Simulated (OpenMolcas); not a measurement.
# Pm³⁺ among point charges: CASSCF levels and susceptibility

Aim: the splitting of the states of Pm³⁺ in the field of 8 point charges, its lowest levels with spin-orbit coupling and its magnetic susceptibility.

Method: state-averaged CASSCF, spin-orbit coupling by RASSI with atomic mean-field integrals. Code: OpenMolcas 26.06.

### Step 1. The atom as given

```
Species                           : Pm³⁺ (promethium, Z = 61, 58 electrons)
Basis                             : ANO-RCC-VDZP [7s6p4d2f1g], 68 functions
Scalar Hamiltonian                : DKH2, point nucleus
Inactive shells                   : 1s 2s 2p 3s 3p 3d 4s 4p 4d 5s 5p
Active space                      : 4 electrons in 7 orbitals (4f)
Some configurations of this space : 4f⁴
Orbitals                          : optimised for the highest spin of each parity, averaged over all roots
```

The outer shells:

4f4
```
4f [↑ ][↑ ][↑ ][↑ ][  ][  ][  ]
```

The ion sits among 8 point charges of -1 e arranged as a cube (Oh), 2.82 Å from the ion.

The work runs as a chain of OpenMolcas steps in one folder; each step below is one input file. Labels, J, g values, rates, χT and fits are worked out afterwards by a script from the matrices that RASSI stores. The input lists half of the charges; inversion (Group=XYZ) makes the rest.

### Step 2. Basis and integrals

Contents of a.inp:

```
&GATEWAY
Coord
1

Pm 0.0 0.0 0.0
Basis=ANO-RCC-VDZP
Group=XYZ
NoMove
AngMom=0.0 0.0 0.0
AMFI
XField
4 Angstrom 0
1.628128 1.628128 1.628128 -1.000000
1.628128 1.628128 -1.628128 -1.000000
1.628128 -1.628128 1.628128 -1.000000
1.628128 -1.628128 -1.628128 -1.000000
&SEWARD
```

Command:

```
$ OMP_NUM_THREADS=1 MOLCAS_MEM=2252 MOLCAS_PROJECT=a pymolcas a.inp > a.log
```

Output:

```text
Basis set label: PM.ANO-RCC...7S6P4D2F1G.

      Electronic valence basis set:
      ------------------
      Associated Effective Charge  61.000000 au
      Associated Actual Charge     61.000000 au
      Nuclear Model: Point charge

      Shell  nPrim  nBasis  Cartesian Spherical Contaminant
         s      25       7        X
         p      22       6        X
         d      15       4                 X
         f      11       2                 X
         g       4       1                 X
                  Relativistic Douglas-Kroll-Hess integrals:
                    - DKH order of Hamiltonian: 2
                    - DKH order of Properties : 0
                  Atomic mean-field integrals
```

### Step 3. Reference wave functions, quintets of even parity, 35 roots

Contents of a.inp:

```
&RASSCF
FileOrb=start.orb
Symmetry=1
Spin=5
nActEl=4 0 0
Inactive=15 12
Ras2=0 7
CIRoot=35 35 1
SDav=35
CIMx=300
Iter=120 100
PrWF=0.3
OrbListing=Nothing
MaxOrb=0
>>> COPY $Project.JobIph JOB001
```

start.orb holds the contracted functions of the basis, ordered by shell, or the orbitals of the step before.

Output (excerpt; [...] marks lines left out):

```text
[...]
      Number of active orbitals                  7
[...]
      Spin quantum number                      2.0
[...]
      Active orbitals                            0   7
[...]
      Number of CSFs                            35
      Number of root(s) required                35
[...]
      Convergence after  9 iterations
[...]
      Natural orbitals and occupation numbers for root  1
      sym 2:   0.788865   0.270450   0.666710   0.817162   0.258919   0.698746   0.499146
      Natural orbitals and occupation numbers for root  2
      sym 2:   0.423362   0.270450   0.607429   0.387292   0.924163   0.583166   0.804138
      Natural orbitals and occupation numbers for root  3
      sym 2:   0.941850   0.121178   0.881879   0.387975   0.447188   0.554475   0.665456
::    RASSCF root number  1 Total energy: -10015.40166681
::    RASSCF root number  2 Total energy: -10015.40166681
::    RASSCF root number  3 Total energy: -10015.40164382
[...]
::    RASSCF root number 27 Total energy: -10015.29254273
::    RASSCF root number 28 Total energy: -10015.29254273
::    RASSCF root number 29 Total energy: -10015.29254273
::    RASSCF root number 30 Total energy: -10015.29242178
```

### Step 4. Reference wave functions, triplets of even parity, 162 roots

Contents of a.inp:

```
&RASSCF
FileOrb=start.orb
Symmetry=1
Spin=3
nActEl=4 0 0
Inactive=15 12
Ras2=0 7
CIRoot=162 162 1
SDav=210
CIMx=300
Iter=120 100
PrWF=0.3
OrbListing=Nothing
MaxOrb=0
CIOnly
>>> COPY $Project.JobIph JOB002
```

Command:

```
$ OMP_NUM_THREADS=1 MOLCAS_MEM=2252 MOLCAS_PROJECT=a pymolcas a.inp > a.log
```

Output (excerpt; [...] marks lines left out):

```text
[...]
      Number of active orbitals                  7
[...]
      Spin quantum number                      1.0
[...]
      Active orbitals                            0   7
[...]
      Number of CSFs                           210
      Number of root(s) required               162
[...]
      Natural orbitals and occupation numbers for root  1
      sym 2:   0.582411   0.564726   0.596296   0.570545   0.563764   0.561633   0.560624
      Natural orbitals and occupation numbers for root  2
      sym 2:   0.561350   0.581990   0.564831   0.596169   0.561017   0.570099   0.564543
      Natural orbitals and occupation numbers for root  3
      sym 2:   0.560856   0.570515   0.563785   0.563683   0.584145   0.560554   0.596461
::    RASSCF root number  1 Total energy: -10015.31893189
::    RASSCF root number  2 Total energy: -10015.31893189
::    RASSCF root number  3 Total energy: -10015.31893189
[...]
::    RASSCF root number 27 Total energy: -10015.28741161
::    RASSCF root number 28 Total energy: -10015.28728124
::    RASSCF root number 29 Total energy: -10015.28728124
::    RASSCF root number 30 Total energy: -10015.28728124
```

CIOnly: the orbitals of an earlier block are kept, and only the CI is solved.

### Step 5. Reference wave functions, singlets of even parity, 162 roots

Contents of a.inp:

```
&RASSCF
FileOrb=start.orb
Symmetry=1
Spin=1
nActEl=4 0 0
Inactive=15 12
Ras2=0 7
CIRoot=162 162 1
SDav=196
CIMx=300
Iter=120 100
PrWF=0.3
OrbListing=Nothing
MaxOrb=0
CIOnly
>>> COPY $Project.JobIph JOB003
```

Output (excerpt; [...] marks lines left out):

```text
[...]
      Number of active orbitals                  7
[...]
      Spin quantum number                      0.0
[...]
      Active orbitals                            0   7
[...]
      Number of CSFs                           196
      Number of root(s) required               162
[...]
      Natural orbitals and occupation numbers for root  1
      sym 2:   0.789029   0.296105   0.467817   0.619088   0.710989   0.847885   0.269085
      Natural orbitals and occupation numbers for root  2
      sym 2:   0.776528   0.296105   0.435888   0.285025   0.635121   0.717265   0.854068
      Natural orbitals and occupation numbers for root  3
      sym 2:   0.824178   0.301573   0.585126   0.585785   0.196561   0.824235   0.682543
::    RASSCF root number  1 Total energy: -10015.26850069
::    RASSCF root number  2 Total energy: -10015.26850069
::    RASSCF root number  3 Total energy: -10015.26849527
[...]
::    RASSCF root number 27 Total energy: -10015.24188552
::    RASSCF root number 28 Total energy: -10015.24188552
::    RASSCF root number 29 Total energy: -10015.24130482
::    RASSCF root number 30 Total energy: -10015.24130482
```

CIOnly: the orbitals of an earlier block are kept, and only the CI is solved.

### Step 6. RASSI: spin-orbit coupling between the states

Contents of a.inp:

```
&RASSI
NrOfJobIphs=3 33 106 31
1 2 3 4 5 6 7 8 9 10 11 12 13 14 15 16 17 18 19 20 21 22 23 24 25 26 27
28 29 30 31 32 33
1 2 3 4 5 6 7 8 9 10 11 12 13 14 15 16 17 18 19 20 21 22 23 24 25 26 27
28 29 30 31 32 33 34 35 36 37 38 39 40 41 42 43 44 45 46 47 48 49 50 51
52 53 54 55 56 57 58 59 60 61 62 63 64 65 66 67 68 69 70 71 72 73 74 75
76 77 78 79 80 81 82 83 84 85 86 87 88 89 90 91 92 93 94 95 96 97 98 99
100 101 102 103 104 105 106
1 2 3 4 5 6 7 8 9 10 11 12 13 14 15 16 17 18 19 20 21 22 23 24 25 26 27
28 29 30 31
IphNames
JOB001
JOB002
JOB003
EJob
SpinOrbit
DIPRint=1.0
SOCoupling=1000.0
Subsets=2
Property=9
'ANGMOM' 1 'ANGMOM' 2 'ANGMOM' 3 'MLTPL  1' 1 'MLTPL  1' 2 'MLTPL  1' 3
'AMFI' 1 'AMFI' 2 'AMFI' 3
SOProperty=3
'ANGMOM' 1 'ANGMOM' 2 'ANGMOM' 3
```

Command:

```
$ OMP_NUM_THREADS=1 MOLCAS_MEM=2252 MOLCAS_PROJECT=a pymolcas a.inp > a.log
```

Output (excerpt; [...] marks lines left out):

```text
SPIN-FREE ENERGIES:
  (Shifted by EMIN (a.u.) =     -10015.4016668090)
 SF State       Relative EMIN(au)   Rel lowest level(eV)    D:o, cm**(-1)      L_eff
     1             0.0000000000        0.0000000000              0.0000         6.0
     2             0.0000000000        0.0000000000              0.0000         6.0
     3             0.0000229900        0.0006255907              5.0457         6.0
     4             0.0000229900        0.0006255907              5.0457         6.0
     5             0.0000229900        0.0006255907              5.0457         6.0
     6             0.0002384416        0.0064883265             52.3319         6.0
     7             0.0003098702        0.0084319981             68.0087         6.0
     8             0.0003098702        0.0084319981             68.0087         6.0
     9             0.0003098702        0.0084319981             68.0087         6.0
    10             0.0003665682        0.0099748294             80.4524         6.0
[...]
Eigenvalues of complex Hamiltonian:
   -----------------------------------
  (Shifted by EMIN (a.u.) =     -10015.4016668090)
 SO State       Relative EMIN(au)   Rel lowest level(eV)    D:o, cm**(-1)     J-value
     1            -0.0198539188        0.0000000000              0.0000         3.2
     2            -0.0197287341        0.0034064492             27.4749         3.8
     3            -0.0197287341        0.0034064490             27.4749         2.3
     4            -0.0197287341        0.0034064490             27.4749         3.4
     5            -0.0196371601        0.0058983045             47.5730         3.0
     6            -0.0196371601        0.0058983046             47.5730         3.4
     7            -0.0195332614        0.0087255310             70.3762         3.4
     8            -0.0195332614        0.0087255310             70.3762         3.1
     9            -0.0195332614        0.0087255309             70.3762         3.0
    10            -0.0125193445        0.1995839343           1609.7530         4.3
    11            -0.0125193445        0.1995839343           1609.7530         4.2
[...]
```

These steps: 68 s of run time, 1 thread of Arm Neoverse V1, shared host.

Spin-free states, with their symmetry labels:

| state | degeneracy | E (cm-1) | free-ion L (%) |
| --- | --- | --- | --- |
| 5E | 2 | 0 | I (100) |
| 5T2 | 3 | 5 | I (100) |
| 5A2 | 1 | 52 | I (100) |
| 5T2 | 3 | 68 | I (100) |
| 5T1 | 3 | 80 | I (100) |
| 5A1 | 1 | 92 | I (100) |
| 5T1 | 3 | 15198 | F (100) |
| 5A1 | 1 | 15230 | S (100) |
| 5T2 | 3 | 15237 | F (100) |
| 5A2 | 1 | 15312 | F (100) |
| 3T1 | 3 | 18158 | K (100) |
| 3E | 2 | 18161 | K (100) |
| 3T2 | 3 | 18163 | K (100) |
| 3A2 | 1 | 18167 | K (100) |
| 3T2 | 3 | 18177 | K (100) |
| 3T1 | 3 | 18178 | K (100) |
| 3T1 | 3 | 23159 | H (100) |
| 3T2 | 3 | 23194 | H (100) |
| 3E | 2 | 23258 | H (100) |
| 3T1 | 3 | 23274 | H (100) |
| 5T2 | 3 | 23827 | G (100) |
| 5E | 2 | 23932 | G (100) |
| 5T1 | 3 | 23950 | G (100) |
| 5A1 | 1 | 23977 | G (100) |

With spin-orbit coupling:

```csv
E (cm-1),Degeneracy,Label,2S+1,J,abs mJ (%)
0.0,1,A1,5,4.00,0 (58)
27.5,3,T1,5,4.00,1 (58)
47.6,2,E,5,4.00,2 (50)
70.4,3,T2,5,4.00,3 (58)
1610,3,T1,5,5.00,5 (35)
1611,3,T2,5,5.00,2 (33)
1633,2,E,5,5.00,2 (50)
1635,3,T1,5,5.00,3 (55)
3362,1,A2,5,6.00,2 (69)
3363,3,T2,5,6.00,1 (51)
3363,2,E,5,6.00,0 (44)
3384,3,T2,5,6.00,5 (43)
3386,3,T1,5,6.00,4 (33)
3389,1,A1,5,6.00,4 (87)
5230,3,T1,5,7.00,7 (34)
5234,3,T2,5,7.00,7 (32)
5251,1,A2,5,7.00,2 (54)
5260,3,T2,5,7.00,3 (51)
5264,2,E,5,7.00,4 (50)
5270,3,T1,5,7.00,5 (54)
7176,1,A1,5,8.00,0 (52)
7181,3,T1,5,8.00,1 (51)
7185,2,E,5,8.00,2 (44)
7202,3,T2,5,8.00,7 (36)
```

The table of states holds 24 of 72 computed; the rest, higher up, is left out.

Powder χT (cm³ K/mol): 0.09 at 2 K, 0.23 at 5 K, 0.44 at 10 K, 0.70 at 20 K, 0.88 at 50 K, 0.93 at 100 K, 0.95 at 150 K, 0.97 at 200 K, 0.98 at 250 K, 1.00 at 300 K.

Stevens parameters of the J = 4 multiplet, 70 cm⁻¹ wide (cm⁻¹): B40 = -1.921e-02, B44 = -9.602e-02, B60 = 1.101e-04, B64 = -2.311e-03.

### Step 7. Results

| quantity | value |
| --- | --- |
| method | CASSCF |
| spin-free ground state | 5E, 2-fold in its orbital part |
| first state of the same spin within the active space | 5T2 at 5.05 cm⁻¹ |
| lowest level | 1-fold A1 |
| next level | 27.5 cm⁻¹ |
| χT at 300 K | 1.00 cm³ K/mol |
| effective moment at 300 K | 2.83 μB |

What this shows: The spin-free ground state (5E) comes to 100 % from free-ion I terms and keeps the highest spin of the shell. The triplets, singlets rest on orbitals optimised for another spin in at least one step, which raises them against the optimised states. Not all states of the active space went into the spin-orbit step. High states of lower spin are left out of the spin-orbit mixing, and CASSCF puts spin-flip levels too high. Point charges carry no covalency, so the field is a model and not that of real ligands.
